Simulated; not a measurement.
# GaPt3: one candidate structure, part 4 of 4

Where does GaPt3 go from the start given, structure listed in a database for this formula (Fmmm, No. 69)?

DFT PBE, scalar-relativistic, plane waves, PAW.

### 5 Changing settings: dispersion d3bjatm

Input file input.yaml:

```yaml
crystal:
  lattice:
    - [-2.7795634758, 2.7795634758, 3.9804375885]
    - [2.7795634758, -2.7795634758, 3.9804375885]
    - [2.7795634758, 2.7795634758, -3.9804375885]
  atoms:
    - { symbol: Ga, position: [0.25, 0.75, 0.5] }
    - { symbol: Ga, position: [0.75, 0.25, 0.5] }
    - { symbol: Pt, position: [0.2901095301, 0.2098904699, 0.5] }
    - { symbol: Pt, position: [0.2098904699, 0.7098904699, 0.9197809398] }
    - { symbol: Pt, position: [0.7901095301, 0.2901095301, 0.0802190602] }
    - { symbol: Pt, position: [0.7098904699, 0.7901095301, 0.5] }
    - { symbol: Pt, position: [0.25, 0.25, 0.0] }
    - { symbol: Pt, position: [0.75, 0.75, 0.0] }
basis:
  ecutwfc: 420
kpoints:
  mp_grid: { grid: [10, 10, 10] }
hamiltonian:
  xc: pbe
  dispersion: d3bjatm
scf:
  occupations: { method: gaussian, width: 0.1 }
output:
  forces: true
  eigenvalues: true
  stress: true
relax:
  adjacent_minimum: "off"
  f_tol: 0.01
  max_steps: 80
  cell: { stress_tol: 0.05 }
```

Run with:

```console
$ dft run input.yaml --threads 1 --pin off --max-ram 2560MiB --backend cpu --events-out ev --progress --plain --runs-dir out
```

What it wrote:

```text
Warning: RAYON_NUM_THREADS=1 ignored (pool sized by the plan → 1); use --threads N
Engine: dft, x86_64-unknown-linux-gnu
Pseudopotentials: kind: paw
Pseudopotential: Ga, paw, valence charge 13, recommended cutoff 420 eV (normal), Ga.paw
Pseudopotential: Pt, paw, valence charge 18, recommended cutoff 420 eV (normal), Pt.paw
Functional definition: PBE
  parameter kappa = 0.804
  parameter beta = 0.06672455060314922
  exchange = pbe_x(kappa = kappa, mu = beta*pi^2/3)
  correlation = pbe_c(beta = beta)
Crystal: 8 atoms, lattice volume = 123.011 Å³
Basis set: ecut = 420 eV, 2429 PW (Γ), exchange–correlation on 80×80×80 points (8 copies of the dense FFT grid, shifted against one another)
Bands: 81, of which v1, the nominal top of the filled ones, is band 67 counted from 1 (66 counted from 0)
Symmetry: 16 space group operations
Space group: I4/mcm (ITA 140), of the structure as read, at distance tolerance 5.0e-5 Å
k-points: 102 of 1000
Non-local potential: Ga, projectors of the file, l = 0: 2, l = 1: 2, l = 2: 3, l = 3: 1
Non-local potential: Pt, projectors of the file, l = 0: 3, l = 1: 2, l = 2: 2, l = 3: 1
PAW form: soft (Blöchl's): semilocal exchange-correlation on the pseudo side does not see the compensation charge
PAW one-centre angular grid: Ga, 590 points (default); XC on 64 Gauss nodes
PAW one-centre angular grid: Pt, 590 points (default); XC on 64 Gauss nodes
Initial density: superposition of atomic densities (neutral atoms: chi_scale 0, normalization atom), corrected by the library's trained network
Initial wavefunctions: pseudopotential atomic-orbital guess
Functional: x = pbe(κ = 0.804, μ = 0.2195149727645171), c = pbe(β = 0.06672455060314922)
SCF iter   1: F=—  HF=-82712.256476 eV  |F-HF|=—  |Δ(HF+E_count)|=         —  Δρ=6.37e-3  dr2=3.90e-2  ethr=1.77e-3  ⟨swp⟩=5.0  Hψ=26484  notcnv=0  defer=328
preconditioner: auto → Kerker (q_TF=auto, 2.767 Å⁻¹)  [metal: Δε(μ)=0.013 eV  Ē_g=11.254 eV  σ=0.100 eV  W_gap=0.07  n_scr=58 (ndim 8)  ℏωp=31.0 eV  f_vac=0.000  D(μ)=4.99/eV (n_scr^D=50)]
SCF iter   2: F=—  HF=-82712.259201 eV  |F-HF|=—  |Δ(HF+E_count)|=   2.72e-3  Δρ=3.41e-3  dr2=1.18e-2  ethr=2.91e-5  ⟨swp⟩=1.9  Hψ=11807  notcnv=0  defer=338
SCF iter   3: F=—  HF=-82712.258678 eV  |F-HF|=—  |Δ(HF+E_count)|=   5.23e-4  Δρ=5.71e-4  dr2=5.25e-4  ethr=8.78e-6  ⟨swp⟩=2.1  Hψ=10973  notcnv=0  defer=338
SCF iter   4: F=—  HF=-82712.258535 eV  |F-HF|=—  |Δ(HF+E_count)|=   1.44e-4  Δρ=2.97e-4  dr2=8.90e-5  ethr=3.91e-7  ⟨swp⟩=2.0  Hψ=11440  notcnv=0  defer=338
SCF iter   5: F=—  HF=-82712.258500 eV  |F-HF|=—  |Δ(HF+E_count)|=   3.44e-5  Δρ=8.40e-5  dr2=1.51e-5  ethr=6.64e-8  ⟨swp⟩=2.3  Hψ=10413  notcnv=0  defer=338
SCF iter   6: F=—  HF=-82712.258497 eV  |F-HF|=—  |Δ(HF+E_count)|=   3.32e-6  Δρ=2.33e-5  dr2=5.45e-7  ethr=1.13e-8  ⟨swp⟩=2.0  Hψ=11611  notcnv=0  defer=338
SCF iter   7: F=-82712.258497 eV  HF=-82712.258497 eV  |F-HF|=1.05e-8  |Δ(HF+E_count)|=   2.33e-8  Δρ=4.50e-6  dr2=2.51e-8  ethr=7.46e-11  ⟨swp⟩=8.4  Hψ=37196  notcnv=0
SCF 1 converged in 7 iterations: F = -82712.258497 eV  dr2 = 2.51e-8
relax step   1: F+E_penalty+E_count = -82712.25849694 eV  Δ(F+E_penalty+E_count) = +0.000e0 eV  max|allowed force component| = 1.496e-3 eV/Å  Δτ_max = 0.0000 Å  P = -5.573 GPa  Ω = 123.011 Å³  (7 SCF iters, dr2 threshold 1.00e-7 eV, accepted)
Crystal: 8 atoms, lattice volume = 114.721 Å³
Basis set: ecut = 420 eV, 2221 PW (Γ), exchange–correlation on 80×80×80 points (8 copies of the dense FFT grid, shifted against one another)
Initial density: handed on by an earlier stage of this run
Initial wavefunctions: those handed on with the density
iter 1 solved again at ethr=6.78e-5 eV; its pass at ethr=3.10e-3 eV (dr2=9.08e-2 eV) is discarded
SCF iter   1: F=—  HF=-82712.168809 eV  |F-HF|=—  |Δ(HF+E_count)|=         —  Δρ=8.70e-3  dr2=9.25e-2  ethr=6.78e-5  ⟨swp⟩=1.2  Hψ=34168  notcnv=0
preconditioner: auto → Kerker (q_TF=auto, 2.800 Å⁻¹)  [metal: Δε(μ)=0.026 eV  Ē_g=11.868 eV  σ=0.100 eV  W_gap=0.14  n_scr=50 (ndim 8)  ℏωp=32.2 eV  f_vac=0.000  D(μ)=4.36/eV (n_scr^D=26)]
SCF iter   2: F=—  HF=-82712.154178 eV  |F-HF|=—  |Δ(HF+E_count)|=   1.46e-2  Δρ=4.84e-3  dr2=3.10e-2  ethr=6.78e-5  ⟨swp⟩=1.0  Hψ=8262  notcnv=0
SCF iter   3: F=—  HF=-82712.148400 eV  |F-HF|=—  |Δ(HF+E_count)|=   5.78e-3  Δρ=1.44e-3  dr2=2.95e-3  ethr=2.31e-5  ⟨swp⟩=2.0  Hψ=11691  notcnv=0
SCF iter   4: F=—  HF=-82712.146806 eV  |F-HF|=—  |Δ(HF+E_count)|=   1.59e-3  Δρ=5.72e-4  dr2=4.66e-4  ethr=2.21e-6  ⟨swp⟩=2.0  Hψ=12072  notcnv=0
SCF iter   5: F=—  HF=-82712.146677 eV  |F-HF|=—  |Δ(HF+E_count)|=   1.29e-4  Δρ=1.47e-4  dr2=3.36e-5  ethr=3.48e-7  ⟨swp⟩=2.2  Hψ=12518  notcnv=0
SCF iter   6: F=—  HF=-82712.146671 eV  |F-HF|=—  |Δ(HF+E_count)|=   6.02e-6  Δρ=3.45e-5  dr2=1.43e-6  ethr=2.51e-8  ⟨swp⟩=2.0  Hψ=11333  notcnv=0
SCF iter   7: F=-82712.146671 eV  HF=-82712.146671 eV  |F-HF|=2.68e-8  |Δ(HF+E_count)|=   3.46e-7  Δρ=8.16e-6  dr2=6.80e-8  ethr=5.97e-10  ⟨swp⟩=5.3  Hψ=34529  notcnv=0
SCF 2 converged in 7 iterations: F = -82712.146671 eV  dr2 = 6.80e-8
relax step   2: F+E_penalty+E_count = -82712.14667061 eV  Δ(F+E_penalty+E_count) = +1.118e-1 eV  max|allowed force component| = 1.337e-2 eV/Å  Δτ_max = 0.0323 Å  P = +11.305 GPa  Ω = 114.721 Å³  energy of the carried Pulay correction = +4.338e-3 eV  (7 SCF iters, dr2 threshold 8.00e-7 eV, rejected (line search))
Crystal: 8 atoms, lattice volume = 120.150 Å³
Basis set: ecut = 420 eV, 2349 PW (Γ), exchange–correlation on 80×80×80 points (8 copies of the dense FFT grid, shifted against one another)
iter 1 solved again at ethr=3.22e-5 eV; its pass at ethr=3.10e-3 eV (dr2=4.31e-2 eV) is discarded
SCF iter   1: F=—  HF=-82712.327036 eV  |F-HF|=—  |Δ(HF+E_count)|=         —  Δρ=5.82e-3  dr2=4.42e-2  ethr=3.22e-5  ⟨swp⟩=1.8  Hψ=33326  notcnv=0
preconditioner: auto → Kerker (q_TF=auto, 2.778 Å⁻¹)  [metal: Δε(μ)=0.015 eV  Ē_g=11.416 eV  σ=0.100 eV  W_gap=0.08  n_scr=50 (ndim 8)  ℏωp=31.4 eV  f_vac=0.000  D(μ)=4.81/eV (n_scr^D=50)]
SCF iter   2: F=—  HF=-82712.320244 eV  |F-HF|=—  |Δ(HF+E_count)|=   6.79e-3  Δρ=3.24e-3  dr2=1.45e-2  ethr=3.22e-5  ⟨swp⟩=1.0  Hψ=8262  notcnv=0
SCF iter   3: F=—  HF=-82712.317723 eV  |F-HF|=—  |Δ(HF+E_count)|=   2.52e-3  Δρ=9.45e-4  dr2=1.30e-3  ethr=1.08e-5  ⟨swp⟩=2.1  Hψ=11494  notcnv=0
SCF iter   4: F=—  HF=-82712.316961 eV  |F-HF|=—  |Δ(HF+E_count)|=   7.63e-4  Δρ=3.62e-4  dr2=1.82e-4  ethr=9.69e-7  ⟨swp⟩=2.0  Hψ=12012  notcnv=0
SCF iter   5: F=—  HF=-82712.316921 eV  |F-HF|=—  |Δ(HF+E_count)|=   3.92e-5  Δρ=9.15e-5  dr2=1.42e-5  ethr=1.36e-7  ⟨swp⟩=2.2  Hψ=12562  notcnv=0
SCF iter   6: F=—  HF=-82712.316920 eV  |F-HF|=—  |Δ(HF+E_count)|=   1.42e-6  Δρ=2.32e-5  dr2=6.81e-7  ethr=1.06e-8  ⟨swp⟩=2.0  Hψ=11318  notcnv=0
SCF iter   7: F=—  HF=-82712.316922 eV  |F-HF|=—  |Δ(HF+E_count)|=   1.62e-6  Δρ=5.52e-6  dr2=3.77e-8  ethr=5.08e-10  ⟨swp⟩=2.0  Hψ=12586  notcnv=0
SCF iter   8: F=—  HF=-82712.316922 eV  |F-HF|=—  |Δ(HF+E_count)|=   5.82e-9  Δρ=1.38e-6  dr2=2.54e-9  ethr=2.82e-11  ⟨swp⟩=2.0  Hψ=12194  notcnv=0
SCF iter   9: F=—  HF=-82712.316922 eV  |F-HF|=—  |Δ(HF+E_count)|=  1.31e-10  Δρ=3.60e-7  dr2=1.42e-10  ethr=1.89e-12  ⟨swp⟩=2.1  Hψ=12525  notcnv=0
SCF iter  10: F=-82712.316922 eV  HF=-82712.316922 eV  |F-HF|=1.46e-11  |Δ(HF+E_count)|=  4.37e-11  Δρ=8.32e-8  dr2=7.43e-12  ethr=1.00e-12  ⟨swp⟩=4.1  Hψ=26711  notcnv=0
SCF 3 converged in 10 iterations: F = -82712.316922 eV  dr2 = 7.43e-12
relax step   3: F+E_penalty+E_count = -82712.31692166 eV  Δ(F+E_penalty+E_count) = -5.842e-2 eV  max|allowed force component| = 3.063e-3 eV/Å  Δτ_max = 0.0095 Å  P = -0.577 GPa  Ω = 120.150 Å³  energy of the carried Pulay correction = +1.461e-3 eV  (10 SCF iters, accepted)
[... 12 lines left out ...]
relax step   4: F+E_penalty+E_count = -82712.31778169 eV  Δ(F+E_penalty+E_count) = -8.600e-4 eV  max|allowed force component| = 3.652e-3 eV/Å  Δτ_max = 0.0001 Å  P = +0.042 GPa  Ω = 119.823 Å³  energy of the carried Pulay correction = +1.628e-3 eV  (6 SCF iters, dr2 threshold 8.00e-7 eV, accepted)
[... 12 lines left out ...]
relax step   5: F+E_penalty+E_count = -82712.31781433 eV  Δ(F+E_penalty+E_count) = -3.264e-5 eV  max|allowed force component| = 3.242e-3 eV/Å  Δτ_max = 0.0011 Å  P = +0.013 GPa  Ω = 119.838 Å³  energy of the carried Pulay correction = +1.619e-3 eV  (6 SCF iters, dr2 threshold 2.61e-8 eV, accepted)
Initial wavefunctions: pseudopotential atomic-orbital guess (no wavefunctions were taken with the density)
iter 1 solved again at ethr=2.07e-8 eV; its pass at ethr=3.10e-3 eV (dr2=2.77e-5 eV) is discarded
SCF iter   1: F=—  HF=-82712.316082 eV  |F-HF|=—  |Δ(HF+E_count)|=         —  Δρ=7.52e-5  dr2=1.31e-6  ethr=2.07e-8  ⟨swp⟩=3.4  Hψ=49951  notcnv=0
SCF iter   2: F=—  HF=-82712.316085 eV  |F-HF|=—  |Δ(HF+E_count)|=   2.35e-6  Δρ=4.65e-5  dr2=7.11e-7  ethr=9.75e-10  ⟨swp⟩=3.0  Hψ=15979  notcnv=0
SCF iter   3: F=—  HF=-82712.316085 eV  |F-HF|=—  |Δ(HF+E_count)|=   1.10e-7  Δρ=1.15e-5  dr2=3.91e-8  ethr=5.31e-10  ⟨swp⟩=2.1  Hψ=10517  notcnv=0
SCF iter   4: F=—  HF=-82712.316085 eV  |F-HF|=—  |Δ(HF+E_count)|=   4.92e-8  Δρ=2.86e-6  dr2=7.29e-9  ethr=2.92e-11  ⟨swp⟩=2.3  Hψ=14699  notcnv=0
SCF iter   5: F=—  HF=-82712.316085 eV  |F-HF|=—  |Δ(HF+E_count)|=   1.53e-9  Δρ=6.19e-7  dr2=5.08e-10  ethr=5.44e-12  ⟨swp⟩=2.1  Hψ=12468  notcnv=0
SCF iter   6: F=-82712.316085 eV  HF=-82712.316085 eV  |F-HF|=1.46e-11  |Δ(HF+E_count)|=  1.31e-10  Δρ=1.19e-7  dr2=2.06e-11  ethr=1.00e-12  ⟨swp⟩=4.1  Hψ=27634  notcnv=0
SCF 6 converged in 6 iterations: F = -82712.316085 eV  dr2 = 2.06e-11
relax step   6: F+E_penalty+E_count = -82712.31608476 eV  Δ(F+E_penalty+E_count) = +1.730e-3 eV  max|allowed force component| = 3.234e-3 eV/Å  Δτ_max = 0.0000 Å  P = +0.023 GPa  Ω = 119.838 Å³  stress off target by 4.36e-2 GPa  SCF on the basis re-selected at this cell (its energy is not comparable with the rows above)  (6 SCF iters)
basis re-selected at this cell: Δ(F+E_penalty+E_count) = +1.730e-3 eV, ΔP = +0.010 GPa vs the last step (what re-selecting the basis moved, of the pressure what is left beyond the Pulay correction that the steps carried, after the strain that the cell walked since its last selection, with what the two solves' SCF thresholds leave and, on support functions, any second-order correction that the steps lacked; it is no measure of the basis error at this ecutwfc). This SCF's stress stands 4.36e-2 GPa from its target on what of the cell is left free (relax.cell.stress_tol is 5.00e-2 GPa) and its largest allowed force component is 3.23e-3 eV/Å (relax.f_tol is 1.00e-2 eV/Å): within both
SCF converged after 6 iterations
Free energy (F): -82712.316085 eV
Harris-Foulkes:  -82712.316085 eV  (|F-HF|=1.46e-11)
Internal energy: -82712.292010 eV  (E = F + TS)
E sigma→0 (E₀):  -82712.304048 eV
Entropy (-TS):   -0.024074 eV (-3.009 meV/atom)
Fermi energy:    20.738082 eV
--- Per-component energies (eV) ---
  E_band       = -827.370687
  E_kinetic    = 4065.884747
  E_local      = -12195.939788  (includes V_loc(G=0)·N_el)
  E_nonlocal   = 2050.727896
  E_hartree    = 4876.150126
  E_xc         = -1712.582884
  E_vxc        = -1938.366919  (∫ρ·V_xc dr)
  E_paw        = -60706.786910  (= ΣΔE_a)
  E_vpaw       = -2561.977851  (= ΣTr[D̂ρ^β])
  E_aug_tail   = 0.000924  (compensation charges beyond the density's cutoff)
  E_ewald      = -19085.069034
  E_disp       = -4.677087  (pairwise vdW)
  E_smearing   = -0.024074  (= −TS)
  E_closure    = -0.000000  (closes the sum)
  Σ components = -82712.316085   (vs F -82712.316085, Δ=0.00e0)
--- Forces (eV/Å), atoms counted from 1 ---
  atom   1  Ga     0.00000000     0.00000000     0.00000000
  atom   2  Ga    -0.00000000     0.00000000     0.00000000
  atom   3  Pt    -0.00323379     0.00323379     0.00000000
  atom   4  Pt    -0.00323379    -0.00323379     0.00000000
  atom   5  Pt     0.00323379     0.00323379     0.00000000
  atom   6  Pt     0.00323379    -0.00323379     0.00000000
  atom   7  Pt    -0.00000000     0.00000000     0.00000000
  atom   8  Pt    -0.00000000     0.00000000     0.00000000
  max |Σ_I F_I| component: 7.72e-17 eV/Å
--- Stress (GPa, compression-positive) ---
        0.012682       0.000000       0.000000
        0.000000       0.012682       0.000000
        0.000000      -0.000000       0.043627
  P = ⅓ Tr σ = 0.0230 GPa (0.230 kbar)
--- Band table (eV; the first three rows and the last of 102) ---
  k-point 0: bands = ["-77.5713", "-77.5559", "-77.5559", "-77.5458", "-77.5256", "-77.5213", "-32.0361", "-31.9658", "-31.9344", "-31.9344", "-31.9234", "-31.9234", "-31.9042", "-31.8060", "-31.7399", "-31.7399", "-31.6721", "-31.6640", "-31.6640", "-31.6578", "-31.6576", "-31.6544", "-31.6377", "-31.6377", "5.9855", "5.9909", "5.9946", "5.9946", "5.9975", "6.0100", "6.0170", "6.0170", "6.0662", "6.0761", "9.7967", "12.3272", "13.7783", "14.6358", "14.6698", "14.6698", "15.2564", "15.2564", "15.3039", "15.4456", "15.6752", "16.8383", "16.8383", "17.2238", "18.2986", "18.3722", "18.3722", "18.3855", "18.3855", "18.4787", "18.4879", "18.5134", "18.6917", "18.6917", "18.8678", "19.2710", "19.5882", "19.8198", "20.0912", "20.0912", "20.4429", "20.5555", "20.9235", "21.3224", "21.3224", "22.0262", "22.0262", "22.0347", "22.8489", "24.9864", "25.1548", "25.3621", "25.3621", "27.7829", "28.3026", "30.2658", "30.2658"]
  k-point 1: bands = ["-77.5706", "-77.5559", "-77.5559", "-77.5463", "-77.5256", "-77.5214", "-32.0289", "-31.9617", "-31.9311", "-31.9297", "-31.9236", "-31.9175", "-31.8944", "-31.8070", "-31.7421", "-31.7412", "-31.6775", "-31.6698", "-31.6651", "-31.6616", "-31.6596", "-31.6594", "-31.6434", "-31.6406", "5.9902", "5.9952", "5.9955", "5.9970", "6.0029", "6.0127", "6.0177", "6.0191", "6.0660", "6.0744", "9.9192", "12.3907", "13.8251", "14.6197", "14.6588", "14.7512", "15.2976", "15.3099", "15.3351", "15.4918", "15.6507", "16.7912", "16.9410", "17.1907", "17.6685", "17.8407", "17.9129", "18.1277", "18.2906", "18.3351", "18.4464", "18.8240", "18.8499", "19.0329", "19.0723", "19.1434", "19.6104", "19.7554", "20.0666", "20.1891", "20.3876", "20.4511", "20.7676", "21.3666", "21.4864", "21.7622", "21.9431", "22.3606", "23.1721", "25.3088", "25.3169", "25.4909", "25.9365", "27.8067", "28.1875", "30.2921", "30.3247"]
  k-point 2: bands = ["-77.5686", "-77.5560", "-77.5559", "-77.5478", "-77.5256", "-77.5218", "-32.0080", "-31.9503", "-31.9239", "-31.9179", "-31.9163", "-31.9006", "-31.8695", "-31.8105", "-31.7499", "-31.7447", "-31.6948", "-31.6864", "-31.6838", "-31.6708", "-31.6619", "-31.6613", "-31.6586", "-31.6483", "5.9979", "6.0026", "6.0041", "6.0069", "6.0159", "6.0195", "6.0198", "6.0244", "6.0612", "6.0743", "10.2801", "12.5734", "13.9347", "14.5793", "14.6810", "14.9881", "15.1293", "15.4071", "15.4334", "15.6013", "15.7827", "16.6520", "16.9836", "17.1889", "17.1907", "17.2947", "17.4135", "17.6622", "17.7562", "18.0817", "18.2752", "18.5722", "18.9421", "19.1077", "19.1876", "19.4223", "19.4325", "19.6447", "19.7919", "19.8977", "19.9417", "20.2836", "20.7782", "21.0928", "21.6049", "21.7341", "22.9435", "23.0904", "23.9676", "25.1808", "25.8501", "26.0260", "27.1942", "27.9021", "28.7081", "30.1236", "30.1557"]
  k-point 101: bands = ["-77.5669", "-77.5559", "-77.5559", "-77.5458", "-77.5257", "-77.5257", "-31.9210", "-31.9047", "-31.8936", "-31.8936", "-31.8545", "-31.8324", "-31.8324", "-31.8080", "-31.7826", "-31.7739", "-31.7546", "-31.7546", "-31.7513", "-31.7513", "-31.6722", "-31.6683", "-31.6683", "-31.6486", "5.9972", "6.0128", "6.0206", "6.0391", "6.0391", "6.0392", "6.0392", "6.0420", "6.0449", "6.0797", "12.1693", "12.8319", "13.1303", "14.5783", "14.5783", "15.2479", "15.3003", "15.8081", "15.8081", "15.9442", "16.1498", "16.3218", "16.4098", "16.4098", "17.0929", "17.0929", "17.2114", "17.4483", "17.5806", "17.7262", "17.7262", "18.1403", "18.4612", "18.7321", "18.7739", "18.7739", "18.7853", "18.7853", "18.8100", "18.8236", "18.9476", "19.5299", "20.3502", "21.2188", "22.3573", "22.3573", "24.9569", "25.6914", "25.6914", "27.0188", "27.7864", "27.7864", "28.0634", "28.1903", "29.5083", "29.5083", "30.0457"]
--- Relaxed structure (5 steps of the walk, 4 accepted, 1 SCFs on fresh bases) ---
  F+E_penalty+E_count = -82712.31608476 eV   max|allowed force component| = 3.234e-3 eV/Å   (the final SCF, on the basis selected at the relaxed cell)
  cell:  # Å, volume = 119.8381 Å³
    - [-2.749358446487627, 2.749358446487627, 3.963440762616866]
    - [2.749358446487627, -2.749358446487627, 3.963440762616866]
    - [2.749358446487627, 2.749358446487627, -3.963440762616866]
  atoms:
    - { symbol: Ga, position: [0.24999999999999997, 0.75, 0.5] }
    - { symbol: Ga, position: [0.75, 0.24999999999999997, 0.5] }
    - { symbol: Pt, position: [0.2890428118166956, 0.2109571881833044, 0.5] }
    - { symbol: Pt, position: [0.21095718818330442, 0.7109571881833046, 0.921914376366609] }
    - { symbol: Pt, position: [0.7890428118166957, 0.28904281181669556, 0.0780856236333912] }
    - { symbol: Pt, position: [0.7109571881833044, 0.7890428118166957, 0.5] }
    - { symbol: Pt, position: [0.24999999999999997, 0.24999999999999997, 1.1945649675372873e-19] }
    - { symbol: Pt, position: [0.75, 0.75, 1.1945649675372875e-19] }
```

It took 2.8 min on 1 thread of Intel Xeon 6975P-C (Granite Rapids), shared host; peak memory 0.98 GiB.

```
    run     ending                                     energy change  pressure (GPa)  gap (eV)  force (eV/Å)  cycles     time
 step 4  converged                                                 0             0.0      0.00          0.01       -    2 min
variant  converged  -578.2 meV/atom (offset of the dispersion model)             0.0      0.00          0.00       -  2.8 min
```

Changing the dispersion term moves the energy by -578.2 meV/atom, and the final volume goes from 122.86 to 119.84 Å³. The dispersion term adds attraction between atoms.

### 6 Results

This closing draws on all 4 parts. Changes of volume or cell count from the first structure of part 1.

Formation energies count from the elements, computed with the same settings in runs not shown here.

```
                          quantity                                                                      value
               cell (conventional)  a = 5.545 Å, b = 5.545 Å, c = 7.993 Å, α = 90.00°, β = 90.00°, γ = 90.00°
                       space group                                                           I4/mcm (No. 140)
                            volume                                                              15.36 Å³/atom
                   gap on the mesh                                                               none (metal)
formation energy from the elements                                                             -0.441 eV/atom
```

The structure ended in another space group than at the start: Fmmm to I4/mcm. With -0.44 eV/atom it lies under the elements, which doesn't yet make it stable against other compounds of them. The runs treat Pt without spin-orbit coupling.
